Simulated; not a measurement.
# InGaN₂: a line through a two-coordinate scan

Aim: follow the energy of InGaN2 (P3m1, No. 156; 8 atoms in the cell) along one coordinate, opening across the cut, with the other held at slide along a1 + 0 a2 (3.396 Å) = 0.333.

Computed with an electronic-structure code (DFT PBE, scalar-relativistic, plane waves, PAW, unless a step's input says otherwise).

2 further runs of the same task are left out: 2 set aside as unsound or not needed. Runs told in other sessions of the task aren't counted.

## 1. The structure to begin with

The structure is trigonal, space group P3m1 (No. 156). Conventional cell: a = 3.396 Å, b = 3.396 Å, c = 5.561 Å, α = 90.00°, β = 90.00°, γ = 120.00°. In (site symmetry 3m) is surrounded by 4 N at 2.13 to 2.20 Å. Ga (site symmetry 3m) is surrounded by 4 N at 1.95 to 2.05 Å. N (site symmetry 3m) has 1 Ga at 1.95 Å and 3 In at 2.13 Å in its first shell of neighbours. N (site symmetry 3m) has 3 Ga at 2.05 Å and 1 In at 2.20 Å in its first shell of neighbours.

As a file:

```
In Ga N
1.0
     3.39640    0.00000    0.00000
    -1.69820    2.94137    0.00000
     0.00000    0.00000    5.56106
In Ga N
1 1 2
Direct
  0.00000 0.00000 0.99776
  0.66667 0.33333 0.49552
  0.66667 0.33333 0.14556
  0.00000 0.00000 0.60276
```

It goes back to an entry of the Materials Project, which need not be the stable form.

This cell was relaxed beforehand with the same method: volume 13.89 Å³/atom, gap on the mesh 0.22 eV.

## 2. What is varied

Rigid slide and opening across a plane, one cut a cell; the plane is (0 0 1) of the conventional cell, and the faces at the cut hold N and In.

The axes are (1) slide along a1 + 0 a2 (3.396 Å): 6 values from 0.000 to 0.833, periodic; (2) opening across the cut: 5 values from −0.25 to 2.20 Å.

Nothing else is relaxed (rigid halves). Energies count from the perfect crystal. Points are written as (first, second).

## 3. Grid point (0.333, −0.25 Å)

input.yaml

```yaml
crystal:
  lattice:
    - [-3.396401974, 0.0, 0.0]
    - [-1.698200987, -2.941370391, 0.0]
    - [-1.1321339913, 0.0, 10.8721139203]
  atoms:
    - { symbol: In, position: [-0.0336661233, 0.0, 0.1009983699] }
    - { symbol: In, position: [-0.2041652247, 0.0, 0.612495674] }
    - { symbol: Ga, position: [0.3776333297, 0.6666666667, 0.8671000108] }
    - { symbol: Ga, position: [0.5481324311, 0.6666666667, 0.3556027067] }
    - { symbol: "N", position: [0.4373012455, 0.6666666667, 0.6880962636] }
    - { symbol: "N", position: [0.6078003468, 0.6666666667, 0.1765989595] }
    - { symbol: "N", position: [-0.3073186186, 0.0, 0.9219558557] }
    - { symbol: "N", position: [-0.1368195172, 0.0, 0.4104585516] }
basis:
  ecutwfc: 520.0
kpoints:
  mp_grid: { grid: [11, 11, 3] }
hamiltonian:
  xc: pbe
  pseudopotentials: { kind: paw, paw: { folder: soft_1 } }
scf:
  occupations: { method: gaussian, width: 0.03 }
output:
  forces: true
  stress: true
  eigenvalues: true
```

The run is started by

```
dft run input.yaml --threads 2 --pin off --max-ram 4096MiB --backend cpu --events-out ev --progress --plain --runs-dir out
```

Standard output, shortened:

```text
Warning: RAYON_NUM_THREADS=2 ignored (pool sized by the plan → 2); use --threads N
[...]
Pseudopotentials: kind: paw
Pseudopotential: In, paw, valence charge 13, recommended cutoff 420 eV (normal), <dir>
Pseudopotential: Ga, paw, valence charge 13, recommended cutoff 420 eV (normal), <dir>
Pseudopotential: N, paw, valence charge 5, recommended cutoff 420 eV (normal), <dir>
Functional definition: PBE
[...]
Crystal: 8 atoms, lattice volume = 108.613 Å³
Basis set: ecut = 520 eV, 2931 PW (Γ), exchange–correlation on 54×54×180 points (8 copies of the dense FFT grid, shifted against one another)
Bands: 44, of which v1, the nominal top of the filled ones, is band 36 counted from 1 (35 counted from 0)
Symmetry: 1 space group operations
Space group: P1 (ITA 1), of the structure as read, at distance tolerance 4.8e-5 Å
k-points: 182 of 363 (time reversal used)
[...]
SCF iter   1: F=—  HF=-20300.231934 eV  |F-HF|=—  |Δ(HF+E_count)|=         —  Δρ=8.75e-2  dr2=8.96e0  ethr=3.10e-3  ⟨swp⟩=6.1  Hψ=30026  notcnv=0
[...]
SCF iter   9: F=-20297.974981 eV  HF=-20297.974981 eV  |F-HF|=1.75e-8  |Δ(HF+E_count)|=   6.92e-7  Δρ=5.92e-6  dr2=3.58e-8  ethr=1.39e-10  ⟨swp⟩=11.7  Hψ=36393  notcnv=0
[...]
SCF converged after 9 iterations
Free energy (F): -20297.974981 eV
[...]
E sigma→0 (E₀):  -20297.974981 eV
Entropy (-TS):   -0.000000 eV (-0.000 meV/atom)
Fermi energy:    9.716839 eV
[...]
--- Forces (eV/Å), atoms counted from 1 ---
  atom   1  In     0.41835291    -0.27792028     0.93629509
  atom   2  In    -0.01269254     0.00418600    -0.06006137
  atom   3  Ga    -0.18174287     0.50377594    -1.08438380
  atom   4  Ga     0.06638711     0.04358019    -0.01958618
  atom   5  N     -0.04648684    -0.03768813     0.07981895
  atom   6  N      0.22917992     0.20584117     0.37687599
  atom   7  N     -0.47315000    -0.46051916    -0.31047374
  atom   8  N      0.00014419     0.01873770     0.08153615
[...]
--- Stress (GPa, compression-positive) ---
       -2.144639       0.258172       3.032693
        0.258172       0.864102       0.263784
        3.032692       0.263784       5.166356
  P = ⅓ Tr σ = 1.2953 GPa (12.953 kbar)
--- Band table (eV; the first three rows and the last of 182) ---
[...]
```

It took 1.9 min on 2 threads of Arm Neoverse N1, shared host; peak memory 0.99 GiB.

On the map this point reads 1.07 J/m².

## 4. The run at (0.333, 0.00 Å)

input.yaml

```yaml
crystal:
  lattice:
    - [-3.396401974, 0.0, 0.0]
    - [-1.698200987, -2.941370391, 0.0]
    - [-1.1321339913, 0.0, 11.1221139203]
  atoms:
    - { symbol: In, position: [-0.0329093849, 0.0, 0.0987281547] }
    - { symbol: In, position: [-0.1995760516, 0.0, 0.5987281547] }
    - { symbol: Ga, position: [0.3841301463, 0.6666666667, 0.847609561] }
    - { symbol: Ga, position: [0.550796813, 0.6666666667, 0.347609561] }
    - { symbol: "N", position: [0.4424568621, 0.6666666667, 0.6726294138] }
    - { symbol: "N", position: [0.6091235287, 0.6666666667, 0.1726294138] }
    - { symbol: "N", position: [-0.3004107901, 0.0, 0.9012323704] }
    - { symbol: "N", position: [-0.1337441235, 0.0, 0.4012323704] }
basis:
  ecutwfc: 520.0
kpoints:
  mp_grid: { grid: [11, 11, 3] }
hamiltonian:
  xc: pbe
  pseudopotentials: { kind: paw, paw: { folder: soft_1 } }
scf:
  occupations: { method: gaussian, width: 0.03 }
output:
  forces: true
  stress: true
  eigenvalues: true
  write_density: true
  write_potential: true
  elf: true
  volumetric_format: npy
```

The run is started by

```
dft run input.yaml --threads 2 --pin off --max-ram 4096MiB --backend cpu --events-out ev --progress --plain --runs-dir out
```

Standard output:

```text
Warning: RAYON_NUM_THREADS=2 ignored (pool sized by the plan → 2); use --threads N
Engine: dft, aarch64-unknown-linux-gnu
[... 5 set-up lines as earlier in the session ...]
  parameter kappa = 0.804
  parameter beta = 0.06672455060314922
  exchange = pbe_x(kappa = kappa, mu = beta*pi^2/3)
  correlation = pbe_c(beta = beta)
Crystal: 8 atoms, lattice volume = 111.111 Å³
Basis set: ecut = 520 eV, 2995 PW (Γ), exchange–correlation on 54×54×180 points (8 copies of the dense FFT grid, shifted against one another)
Bands: 44, of which v1, the nominal top of the filled ones, is band 36 counted from 1 (35 counted from 0)
[... 2 set-up lines as earlier in the session ...]
k-points: 182 of 363 (time reversal used)
Non-local potential: In, projectors of the file, l = 0: 2, l = 1: 2, l = 2: 2, l = 3: 1
Non-local potential: Ga, projectors of the file, l = 0: 2, l = 1: 2, l = 2: 3, l = 3: 1
Non-local potential: N, projectors of the file, l = 0: 2, l = 1: 2, l = 2: 1
PAW form: soft (Blöchl's): semilocal exchange-correlation on the pseudo side does not see the compensation charge
PAW one-centre angular grid: In, 590 points (default); XC on 64 Gauss nodes
PAW one-centre angular grid: Ga, 590 points (default); XC on 64 Gauss nodes
PAW one-centre angular grid: N, 110 points (default); XC on 64 Gauss nodes
Initial density: superposition of atomic densities (chi_scale 0.1, normalization cell, long waves kept (reshape's long-wave potential 0.07 eV rms))
Initial wavefunctions: pseudopotential atomic-orbital guess
Functional: x = pbe(κ = 0.804, μ = 0.2195149727645171), c = pbe(β = 0.06672455060314922)
SCF iter   1: F=—  HF=-20300.281603 eV  |F-HF|=—  |Δ(HF+E_count)|=         —  Δρ=8.58e-2  dr2=8.86e0  ethr=3.10e-3  ⟨swp⟩=6.1  Hψ=29869  notcnv=0
preconditioner: auto → Resta (q_TF=auto, 2.538 Å⁻¹)  ε∞=4.7  [insulator: Δε(μ)=0.890 eV  Ē_g=15.444 eV  σ=0.030 eV  W_gap=1.00  n_scr=38 (ndim 8)  ℏωp=29.9 eV  f_vac=0.000  D(μ)=0.00/eV (n_scr^D=0)  ε∞_Penn≈4.7]
SCF iter   2: F=—  HF=-20298.510710 eV  |F-HF|=—  |Δ(HF+E_count)|=    1.77e0  Δρ=4.14e-2  dr2=1.95e0  ethr=3.10e-3  ⟨swp⟩=2.1  Hψ=12068  notcnv=0  defer=593
SCF iter   3: F=—  HF=-20298.065831 eV  |F-HF|=—  |Δ(HF+E_count)|=   4.45e-1  Δρ=7.85e-3  dr2=6.30e-2  ethr=2.71e-3  ⟨swp⟩=2.0  Hψ=10461  notcnv=0  defer=593
SCF iter   4: F=—  HF=-20298.070829 eV  |F-HF|=—  |Δ(HF+E_count)|=   5.00e-3  Δρ=3.09e-3  dr2=6.84e-3  ethr=8.75e-5  ⟨swp⟩=2.1  Hψ=16556  notcnv=0  defer=584
SCF iter   5: F=—  HF=-20298.068872 eV  |F-HF|=—  |Δ(HF+E_count)|=   1.96e-3  Δρ=1.01e-3  dr2=1.42e-3  ethr=9.50e-6  ⟨swp⟩=2.0  Hψ=14847  notcnv=0  defer=584
SCF iter   6: F=—  HF=-20298.069806 eV  |F-HF|=—  |Δ(HF+E_count)|=   9.34e-4  Δρ=2.92e-4  dr2=1.29e-4  ethr=1.98e-6  ⟨swp⟩=2.0  Hψ=14100  notcnv=0  defer=584
SCF iter   7: F=—  HF=-20298.069930 eV  |F-HF|=—  |Δ(HF+E_count)|=   1.24e-4  Δρ=7.99e-5  dr2=8.38e-6  ethr=1.78e-7  ⟨swp⟩=2.0  Hψ=13418  notcnv=0  defer=584
SCF iter   8: F=—  HF=-20298.069950 eV  |F-HF|=—  |Δ(HF+E_count)|=   2.04e-5  Δρ=2.00e-5  dr2=5.21e-7  ethr=1.16e-8  ⟨swp⟩=2.0  Hψ=13447  notcnv=0  defer=584
SCF iter   9: F=—  HF=-20298.069951 eV  |F-HF|=—  |Δ(HF+E_count)|=   5.21e-7  Δρ=1.03e-5  dr2=7.52e-8  ethr=1.39e-10  ⟨swp⟩=15.2  Hψ=62711  notcnv=0
SCF iter  10: F=-20298.069951 eV  HF=-20298.069951 eV  |F-HF|=5.28e-9  |Δ(HF+E_count)|=   4.98e-8  Δρ=3.99e-6  dr2=1.51e-8  ethr=1.04e-10  ⟨swp⟩=8.0  Hψ=49952  notcnv=0
SCF 1 converged in 10 iterations: F = -20298.069951 eV  dr2 = 1.51e-8
SCF converged after 10 iterations
Free energy (F): -20298.069951 eV
Harris-Foulkes:  -20298.069951 eV  (|F-HF|=5.28e-9)
Internal energy: -20298.069941 eV  (E = F + TS)
E sigma→0 (E₀):  -20298.069946 eV
Entropy (-TS):   -0.000010 eV (-0.001 meV/atom)
Fermi energy:    9.330363 eV
--- Per-component energies (eV) ---
  E_band       = -45.104138
  E_kinetic    = 1168.064583
  E_local      = -5356.279369  (includes V_loc(G=0)·N_el)
  E_nonlocal   = 618.247251
  E_hartree    = 2791.544381
  E_xc         = -644.262616
  E_vxc        = -584.927714  (∫ρ·V_xc dr)
  E_paw        = -12928.061234  (= ΣΔE_a)
  E_vpaw       = -1473.300473  (= ΣTr[D̂ρ^β])
  E_aug_tail   = -0.000247  (compensation charges beyond the density's cutoff)
  E_ewald      = -5947.322691
  E_smearing   = -0.000010  (= −TS)
  E_closure    = 0.000000  (closes the sum)
  Σ components = -20298.069951   (vs F -20298.069951, Δ=0.00e0)
--- Forces (eV/Å), atoms counted from 1 ---
  atom   1  In     0.59189642    -0.14717431    -0.45914936
  atom   2  In    -0.01168430     0.00373243     0.12520262
  atom   3  Ga    -0.05460971     0.29762148    -0.12398797
  atom   4  Ga     0.04823784     0.03341759     0.15167637
  atom   5  N     -0.04394464    -0.02893079    -0.14093111
  atom   6  N      0.14972909     0.12678699    -0.00754510
  atom   7  N     -0.67965988    -0.29912093     0.54800585
  atom   8  N      0.00002787     0.01366140    -0.09324585
  max |Σ_I F_I| component: 2.55e-5 eV/Å
--- Stress (GPa, compression-positive) ---
       -2.806212       0.313241       3.172227
        0.313241      -0.004917       0.343300
        3.172227       0.343300      -0.399635
  P = ⅓ Tr σ = -1.0703 GPa (-10.703 kbar)
--- Band table (eV; the first three rows and the last of 182) ---
  k-point 0: bands = ["-5.9043", "-5.6499", "-5.6098", "-5.2453", "-4.4801", "-4.4775", "-4.4460", "-4.4114", "-4.3823", "-4.3241", "-4.3197", "-4.2798", "-4.2665", "-4.2038", "-4.1909", "-4.0543", "-4.0369", "-4.0249", "-4.0164", "-3.8762", "-3.6880", "-3.6864", "-3.6465", "-2.5440", "3.0134", "5.1608", "5.8890", "8.1602", "8.1733", "8.3757", "8.5210", "8.9473", "8.9671", "9.0385", "9.2428", "9.2840", "9.3758", "11.6201", "12.3375", "12.5155", "15.6041", "16.4895", "17.8561", "18.0575"]
  k-point 1: bands = ["-5.8936", "-5.6575", "-5.6110", "-5.2489", "-4.4801", "-4.4776", "-4.4263", "-4.4108", "-4.3821", "-4.3237", "-4.3197", "-4.2793", "-4.2672", "-4.2057", "-4.1941", "-4.1129", "-4.0497", "-4.0321", "-4.0229", "-3.9853", "-3.6880", "-3.6864", "-3.3027", "-2.7320", "3.3620", "4.3019", "6.8198", "8.0068", "8.1644", "8.1742", "8.4396", "8.4943", "8.9514", "8.9987", "9.2537", "9.2624", "10.2543", "11.1757", "12.4027", "12.5476", "15.8095", "16.3562", "17.9702", "18.0685"]
  k-point 2: bands = ["-5.8896", "-5.6458", "-5.5936", "-5.2266", "-4.4778", "-4.4688", "-4.4153", "-4.3954", "-4.3704", "-4.3171", "-4.3053", "-4.2811", "-4.2592", "-4.1984", "-4.1877", "-4.0740", "-4.0442", "-4.0114", "-3.9979", "-3.8207", "-3.6946", "-3.6883", "-3.5430", "-2.4771", "3.1111", "5.1091", "5.9025", "7.5488", "8.0425", "8.0885", "8.2539", "8.3041", "8.6421", "8.9037", "9.0805", "9.1871", "10.2559", "11.9414", "12.6518", "12.9421", "15.6992", "16.4678", "17.1567", "17.6242"]
  k-point 181: bands = ["-5.9500", "-5.7240", "-5.4475", "-5.1384", "-4.4494", "-4.4128", "-4.3937", "-4.3203", "-4.3077", "-4.2719", "-4.2444", "-4.1925", "-4.1779", "-4.1494", "-4.0074", "-3.9499", "-3.8930", "-3.8649", "-3.8351", "-3.6174", "-2.6865", "-2.5576", "-1.9688", "-1.7868", "2.9170", "3.2601", "4.0553", "4.3988", "5.8838", "6.3649", "6.6548", "7.0278", "7.4019", "7.8069", "7.9001", "8.4599", "11.9477", "13.0276", "13.6702", "14.1928", "14.7746", "15.2516", "16.4146", "16.8059"]
```

It took 3.1 min on 2 threads of Arm Neoverse N1, shared host; peak memory 1 GiB.

Density in a lattice plane of the grid's cell (edges 3.40 and 11.18 Å, at 0.000 of the third edge), which holds In and N.

Values in e/Å³, 12 rows by 6 columns:
```
0.35 0.16 0.23 1.20 3.40 2.10
0.28 0.26 0.23 0.35 0.79 0.66
0.09 0.14 0.14 0.08 0.07 0.07
0.39 0.33 0.36 0.33 1.11 1.65
2.46 0.23 0.15 0.41 4.94 9.28
0.32 0.10 0.05 0.10 0.32 0.53
2.15 0.35 0.15 0.23 1.19 3.35
0.64 0.27 0.25 0.23 0.36 0.80
0.06 0.08 0.14 0.14 0.08 0.07
1.67 0.41 0.33 0.36 0.33 1.10
9.41 2.51 0.23 0.15 0.41 4.92
0.32 0.19 0.10 0.16 0.29 0.33
```
Columns run along the first of these edges and rows up along the second, over one cell in 6 and 12 even steps from the bottom left corner. Atoms in the plane (fractional): In at (0.97, 0.10), In at (0.80, 0.60), N at (0.70, 0.90), N at (0.87, 0.40).

ELF in the same plane.

Ten even steps from ' ' (0.00) to '@' (0.82):
```
==....++@@@@@@%%
**::::++@@==::@@
++::::--##@@@@@@
::..::..::==++==
  ::--::..      
::++##**::..::..
::--##**::::....
::::----::..    
::::....::::....
::::    ..::::::
@@**::..--%%@@@@
%%%%--::==@@##  
@@##::::::**@@@@
==::..::..::--==
    ..--::..    
::..==****==..::
..::::**##--::..
    ::----::::  
..::::......::..
........==**==::
```
Columns run along the first of these edges and rows up along the second, over one cell in 8 and 20 even steps from the bottom left corner. Atoms in the plane (fractional): In at (0.97, 0.10), In at (0.80, 0.60), N at (0.70, 0.90), N at (0.87, 0.40).

Both are smooth fields of the valence electrons: close to the nuclei they are not physical.

The highest ELF values outside the cores: 0.85 on the N–Ga line, 0.7 Å from N; 0.85 beside N, off the lines to its neighbours, 0.7 Å from N; 0.84 in the shell around N, 0.6 Å from N.

Energy on the map's scale: 0.92 J/m².

## 5. The same system, input altered

input.yaml, as its differences from that of step 4:

```diff
@@ -21,11 +21,9 @@
   pseudopotentials: { kind: paw, paw: { folder: soft_1 } }
+  hubbard: { sites: [{ species: Ga, l: f, u_eff: 30.0 }] }
 scf:
   occupations: { method: gaussian, width: 0.03 }
+  max_iter: 100
 output:
   forces: true
+  eigenvalues: true
   stress: true
-  eigenvalues: true
-  write_density: true
-  write_potential: true
-  elf: true
-  volumetric_format: npy
```

The run is started by

```
dft run input.yaml --threads 2 --pin off --max-ram 4096MiB --backend cpu --events-out ev --progress --plain --runs-dir out
```

Standard output:

```text
Error: inconsistent input (hamiltonian.hubbard.sites[].l, hamiltonian.hubbard.sites[].shell): the file of Ga doesn't list 4f, and it can't be added: PBE doesn't bind the shell 4f of the free atom, whose level lies at +1.02 eV. Type an atom or ion with it (hamiltonian.pseudopotentials.projection_atoms), take another file or name another shell
```

It took 0.15 s on 2 threads of Arm Neoverse N1, shared host; peak memory 0.07 GiB.

## 6. What went wrong

The program refused the input before any cycle. It says: «inconsistent input (hamiltonian.hubbard.sites[].l, hamiltonian.hubbard.sites[].shell): the file of Ga doesn't list 4f, and it can't be added: PBE doesn't bind the shell 4f of the free atom, whose level lies at +1.02 eV ...»

Look at the input: hamiltonian.hubbard.sites is [{species: Ga, l: f, u_eff: 30.0}]. There is no such shell to put a U on.

The cure: delete hamiltonian.hubbard.sites.

(Part 1 of 2 ends here.)
